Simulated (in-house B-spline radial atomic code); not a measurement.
# Al³⁺: ionisation energy by several methods

Aim: the ionisation energy of Al³⁺ by several methods, each as the difference of two self-consistent energies (Al³⁺ and the next ion, [He] 2s2 2p5).

The numbers are computed with in-house B-spline radial atomic code version 1 (scalar-relativistic (X2C), several functionals, spin-polarised, exact exchange averaged over the configuration; spherical all-electron atom at the radial basis limit), except any that are marked as measured or tabulated.

### Step 1. What is computed

| Property | Result |
| --- | --- |
| element | aluminium (Z = 13) |
| charge | +3 |
| electrons | 10 |
| configuration | [He] 2s2 2p6 |
| nucleus | Fermi, rms radius 3.061 fm |

Outer shells as boxes (Hund's rule):

[He] 2s2 2p6
```
[He] core
2s [↑↓]
2p [↑↓][↑↓][↑↓]
```

Where spins are not typed, each open shell is filled with up spins first.

### Step 2. ωB97X, a range-separated hybrid

Settings of the run:

```ini
Z = 13
electrons = 10.0
configuration = [He] 2s2 2p6
hamiltonian = x2c
method = wb97x
spin_polarised = True
nucleus = fermi
rms_radius = 3.061
mass_number = 27
atomic_mass = 26.981538408
speed_of_light = 137.035999084
exact_exchange = averaged over the configuration
```

Started as:

```sh
python run_scf.py task.json out
```

One command runs all members of the session, one after another, from task.json.

### Step 3. BHandHLYP, a global hybrid

Changes to the settings of step 2:

```diff
@@ -4,3 +4,3 @@
 hamiltonian = x2c
-method = wb97x
+method = bhandhlyp
 spin_polarised = True
```

### Step 4. PBE0, a global hybrid

Changes to the settings of step 3:

```diff
@@ -4,3 +4,3 @@
 hamiltonian = x2c
-method = bhandhlyp
+method = pbe0
 spin_polarised = True
```

### Step 5. HSE06, a range-separated hybrid

Changes to the settings of step 4:

```diff
@@ -4,3 +4,3 @@
 hamiltonian = x2c
-method = pbe0
+method = hse06
 spin_polarised = True
```

### Step 6. B97-1, a global hybrid

Changes to the settings of step 5:

```diff
@@ -4,3 +4,3 @@
 hamiltonian = x2c
-method = hse06
+method = b97_1
 spin_polarised = True
```

### Step 7. r2SCAN0, a global hybrid

Changes to the settings of step 6:

```diff
@@ -4,3 +4,3 @@
 hamiltonian = x2c
-method = b97_1
+method = r2scan0
 spin_polarised = True
```

The tabulated ionisation energy is 119.992 ± 0.0019 eV (measured; NIST Atomic Spectra Database). What does each method give, and which comes nearest?

As calculated:

| method | rung | total energy (hartree) | ΔSCF (eV) | −ε highest (eV) | ΔSCF less tabulated (eV) |
| --- | --- | --- | --- | --- | --- |
| BHandHLYP | global hybrid | -240.8513 | 120.11 | 113.55 (2p up) | +0.11 |
| PBE0 | global hybrid | -240.7313 | 120.22 | 108.83 (2p up) | +0.23 |
| B97-1 | global hybrid | -240.8301 | 120.29 | 108.11 (2p up) | +0.29 |
| r2SCAN0 | global hybrid | -240.8254 | 121.13 | 109.97 (2p up) | +1.13 |
| ωB97X | range-separated hybrid | -240.8712 | 120.08 | 110.66 (2p up) | +0.08 |
| HSE06 | range-separated hybrid | -240.7467 | 120.21 | 108.38 (2p up) | +0.22 |

Against the tabulated ionisation energy, 119.992 ± 0.0019 eV (measured; NIST Atomic Spectra Database), the best here is ωB97X (+0.08 eV) and the worst r2SCAN0 (+1.13 eV, or 0.94 %). Relativistic terms that these runs lack can be as large as the gaps between close methods, so the nearest may be so by luck. Open shells are averaged (over orientations, and over spins where the run is restricted), while tables refer to the lowest levels.

**Sources of the measured values.**

NIST Atomic Spectra Database reports: ionisation energy of Al³⁺ 119.992 eV.

Cost: 6 timed runs behind this took 0.41 to 0.79 s of wall time each (median 0.56 s), on one thread (processor not recorded).
